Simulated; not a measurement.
# CHBGe (singlet): one geometry, many settings, part 2 of 2

Gaussian basis; the settings change from run to run. Earlier steps stand in the parts before.

## (8) MRCISD+Q(12,7)/STO-3G

Contents of in.yaml:

```yaml
crystal:
  periodic: [false, false, false]
  atoms:
    - {symbol: C, position_ang: [0.000000, -0.581256, 1.120016]}
    - {symbol: B, position_ang: [0.000000, 0.510830, 2.119260]}
    - {symbol: Ge, position_ang: [0.000000, 0.009671, -0.475467]}
    - {symbol: H, position_ang: [0.000000, 0.750227, -1.811225]}
basis:
  gaussian: {orbitals: STO-3G}
correlation: {method: fic_mrcisd_q, electrons: all, active_space: {window: {electrons: 12, orbitals: 7}}}
```

Started as:

```bash
$ dft run in.yaml --threads 1 --pin off --events-out ev --progress --plain --max-ram 2393MiB
```

Log:

```text
Functional definition: HF
  name "HF"
  cite "Fock, Z. Phys. 61, 126 (1930) doi:10.1007/BF01340294"
  parent pbe
  exchange = exact_x
  correlation = 0
325 factors; integrals over basis functions are off by at most 1.1e-4 eV
mean field evaluation 1: about -57516.7137 eV, gradient 2.3e1 eV
mean field evaluation 2: about -57516.7396 eV, gradient 2.2e1 eV
mean field evaluation 4: about -57518.9515 eV, gradient 2.6e0 eV
mean field evaluation 8: about -57519.0588 eV, gradient 1.3e-1 eV
mean field evaluation 16: about -57502.6741 eV, gradient 1.0e1 eV
mean field evaluation 32: about -57512.7528 eV, gradient 1.6e-5 eV
mean field -57519.05884495 eV, -2113.7864247334 hartree, gradient 2.7e-6 eV, S^2 0.000000; 4 other end points of the search recorded, 0 dependent functions left out; unrestricted orbitals would lower it
reference -57519.05884495 eV, -2113.7864247334 hartree; 22, 22 occupied and 7, 7 virtual orbitals, 325 factors
state -57520.10565455 eV, -2113.8248942768 hartree
contracted CI cycle   1: correlation 0.00000000 eV, 0.0000000000 hartree, residual 1.39e1 eV
contracted CI cycle   2: correlation -3.88671804 eV, -0.1428342534 hartree, residual 4.56e0 eV
contracted CI cycle   3: correlation -4.47826605 eV, -0.1645732419 hartree, residual 1.89e0 eV
contracted CI cycle   4: correlation -4.55667829 eV, -0.1674548385 hartree, residual 8.45e-1 eV
contracted CI cycle   5: correlation -4.57262893 eV, -0.1680410139 hartree, residual 3.81e-1 eV
contracted CI cycle   6: correlation -4.57542864 eV, -0.1681439012 hartree, residual 1.52e-1 eV
contracted CI cycle   7: correlation -4.57592294 eV, -0.1681620663 hartree, residual 6.80e-2 eV
contracted CI cycle   8: correlation -4.57599756 eV, -0.1681648087 hartree, residual 3.18e-2 eV
contracted CI cycle   9: correlation -4.57601625 eV, -0.1681654953 hartree, residual 1.63e-2 eV
contracted CI cycle  10: correlation -4.57602129 eV, -0.1681656808 hartree, residual 8.14e-3 eV
contracted CI cycle  11: correlation -4.57602249 eV, -0.1681657247 hartree, residual 3.70e-3 eV
contracted CI cycle  12: correlation -4.57602273 eV, -0.1681657337 hartree, residual 1.56e-3 eV
state -57520.10565455 eV, -2113.8248942768 hartree; corrected -57525.40653545 eV, -2114.0196980567 hartree
Total energy: -57525.40653545 eV, -2114.0196980567 hartree
```

Wall time 2.1 s (1 thread of Arm Neoverse V1, shared host).

From the report: 37 determinants; active occupations 2.00, 2.00, 2.00, 2.00, 2.00, 1.85, 0.16.

## (9) MP2 on RHF/cc-pVDZ

Edit in.yaml of step 8 so:

```diff
@@ -8,3 +8,4 @@
 basis:
-  gaussian: {orbitals: STO-3G}
-correlation: {method: fic_mrcisd_q, electrons: all, active_space: {window: {electrons: 12, orbitals: 7}}}
+  gaussian: {orbitals: cc-pVDZ}
+magnetization: {spin_polarized: false}
+correlation: {method: mp2, electrons: outside_noble_gas}
```

The command is unchanged.

Log:

```text
Functional definition: HF
  name "HF"
  cite "Fock, Z. Phys. 61, 126 (1930) doi:10.1007/BF01340294"
  parent pbe
  exchange = exact_x
  correlation = 0
637 factors; integrals over basis functions are off by at most 1.0e-3 eV
mean field evaluation 1: about -58179.7688 eV, gradient 3.4e1 eV
mean field evaluation 2: about -58179.8454 eV, gradient 3.4e1 eV
mean field evaluation 4: about -58183.7072 eV, gradient 3.8e0 eV
mean field evaluation 8: about -58183.8532 eV, gradient 3.8e-1 eV
mean field evaluation 16: about -58172.0812 eV, gradient 3.1e1 eV
mean field evaluation 32: about -58182.8155 eV, gradient 6.8e0 eV
mean field -58183.85937784 eV, -2138.2173936994 hartree, gradient 5.6e-6 eV, S^2 0.000000; 4 other end points of the search recorded, 0 dependent functions left out; unrestricted orbitals would lower it
16 core orbitals not correlated: weight in the atoms' cores, before any rotation towards them, 0.998 or more for the frozen orbitals, at most 0.001 for the correlated occupied ones
reference -58183.85937784 eV, -2138.2173936994 hartree; 6, 6 occupied and 38, 38 virtual orbitals, 637 factors
second order -8.03774744 eV of doubles, -0.00000000 eV of singles
Total energy: -58191.89712529 eV, -2138.5127754697 hartree
```

Wall time 1.9 s (1 thread of Arm Neoverse V1, shared host).

## (10) BCCD on RHF/STO-3G

Edit in.yaml of step 9 so:

```diff
@@ -8,4 +8,4 @@
 basis:
-  gaussian: {orbitals: cc-pVDZ}
+  gaussian: {orbitals: STO-3G}
 magnetization: {spin_polarized: false}
-correlation: {method: mp2, electrons: outside_noble_gas}
+correlation: {method: bccd, electrons: outside_noble_gas}
```

Launched as before.

Log:

```text
Functional definition: HF
  name "HF"
  cite "Fock, Z. Phys. 61, 126 (1930) doi:10.1007/BF01340294"
  parent pbe
  exchange = exact_x
  correlation = 0
325 factors; integrals over basis functions are off by at most 1.1e-4 eV
mean field evaluation 1: about -57516.7137 eV, gradient 2.3e1 eV
mean field evaluation 2: about -57516.7396 eV, gradient 2.2e1 eV
mean field evaluation 4: about -57518.9515 eV, gradient 2.6e0 eV
mean field evaluation 8: about -57519.0588 eV, gradient 1.3e-1 eV
mean field evaluation 16: about -57516.0752 eV, gradient 2.9e1 eV
mean field evaluation 32: about -57519.0588 eV, gradient 2.4e-6 eV
mean field evaluation 64: about -57506.5383 eV, gradient 2.2e1 eV
mean field -57519.05884495 eV, -2113.7864247334 hartree, gradient 2.7e-6 eV, S^2 0.000000; 4 other end points of the search recorded, 0 dependent functions left out; unrestricted orbitals would lower it
mean field evaluation 96: about -57520.1289 eV, gradient 5.6e-2 eV
determinant -57519.05884495 eV, -2113.7864247334 hartree, with singles and doubles -57524.97970756 eV, -2114.0040124210 hartree
determinant -57512.75275496 eV, -2113.5546802007 hartree, with singles and doubles -57518.44594003 eV, -2113.7639008931 hartree
mean field evaluation 128: about -57520.1507 eV, gradient 1.6e-4 eV
mean field evaluation 160: about -57520.0108 eV, gradient 6.6e-1 eV
mean field evaluation 192: about -57519.0588 eV, gradient 9.4e-4 eV
mean field evaluation 224: about -57519.1129 eV, gradient 4.2e-1 eV
unrestricted determinant -57520.15072906 eV, -2113.8265507346 hartree, S^2 1.5106
16 core orbitals not correlated, not the lowest: weight in the atoms' cores, before any rotation towards them, 0.851 or more for the frozen orbitals, at most 0.082 for the correlated occupied ones
reference -57519.05884495 eV, -2113.7864247334 hartree; 6, 6 occupied and 7, 7 virtual orbitals, 325 factors
second order -5.19020303 eV of doubles, -0.00000000 eV of singles
cycle   1  -5.91819761 eV  change    2.7e-3 eV  update   4.5e-2
cycle   2  -5.91599015 eV  change    2.2e-3 eV  update   2.5e-2
cycle   3  -5.91632155 eV  change   -3.3e-4 eV  update   7.9e-3
cycle   4  -5.90035372 eV  change    1.6e-2 eV  update   5.3e-3
cycle   5  -5.89695220 eV  change    3.4e-3 eV  update   3.0e-3
cycle   6  -5.89839808 eV  change   -1.4e-3 eV  update   1.4e-3
cycle   7  -5.89920249 eV  change   -8.0e-4 eV  update   5.3e-4
cycle   8  -5.89945648 eV  change   -2.5e-4 eV  update   2.7e-4
cycle   9  -5.89978982 eV  change   -3.3e-4 eV  update   1.0e-4
cycle  10  -5.89978200 eV  change    7.8e-6 eV  update   3.8e-5
cycle  11  -5.89976327 eV  change    1.9e-5 eV  update   1.4e-5
cycle  12  -5.89977266 eV  change   -9.4e-6 eV  update   6.1e-6
WARN: the results are in doubt because among natural orbitals full CI differs from the method by -0.166 eV
Total energy: -57524.95861761 eV, -2114.0032373797 hartree
In doubt: among natural orbitals full CI differs from the method by -0.166 eV
```

Run time: 2.5 s. Hardware: 1 thread of Arm Neoverse V1, shared host.

From the report: correlation -5.8998 eV; largest double amplitude 0.14. The program marks this result as in doubt; its last lines say why.

## (11) All runs side by side

 † marks a result that the program doubts.

```tsv
level	correlated	functions	energy (eV)	time
BCCD(T) on RHF/cc-pVDZ	outside noble gas	60	-58193.1691	4.9 s
MP2 on RHF/def2-SVPD	outside noble gas	86	-58184.3449	3.2 s
CCSDT(Q)/B on RHF/6-31G	outside noble gas	49	-58181.4061	9 s
MRCISD+Q(relaxed)(2,5)/STO-3G	outside noble gas	29	-57525.3083	2.6 s
BCCD on RHF/def2-mTZVP (relativity set)	outside noble gas	77	-58661.2224	2.8 s
BCCD on RHF/cc-pVDZ †	outside noble gas	60	-58192.4874	6 s
MRCISD+Q(12,7)/STO-3G	all	29	-57525.4065	2.1 s
MP2 on RHF/cc-pVDZ	outside noble gas	60	-58191.8971	1.9 s
BCCD on RHF/STO-3G †	outside noble gas	29	-57524.9586	2.5 s
```

## (12) Results

This closing draws on all 2 parts.

```
quantity                         value
    runs                             9
quickest     MP2 on RHF/cc-pVDZ, 1.9 s
 slowest  CCSDT(Q)/B on RHF/6-31G, 9 s
```

What this shows: Total energies in different bases, with other cores or another treatment of relativity can't be set against each other. «valence» and «outside noble gas» are the program's key words; the logs give how many orbitals each freezes, and for Ga to Kr the 3d shell needn't follow the word's plain sense. CCSDT(Q)/B on RHF/6-31G took 5 times as long as MP2 on RHF/cc-pVDZ; the jobs differ in more than the method.
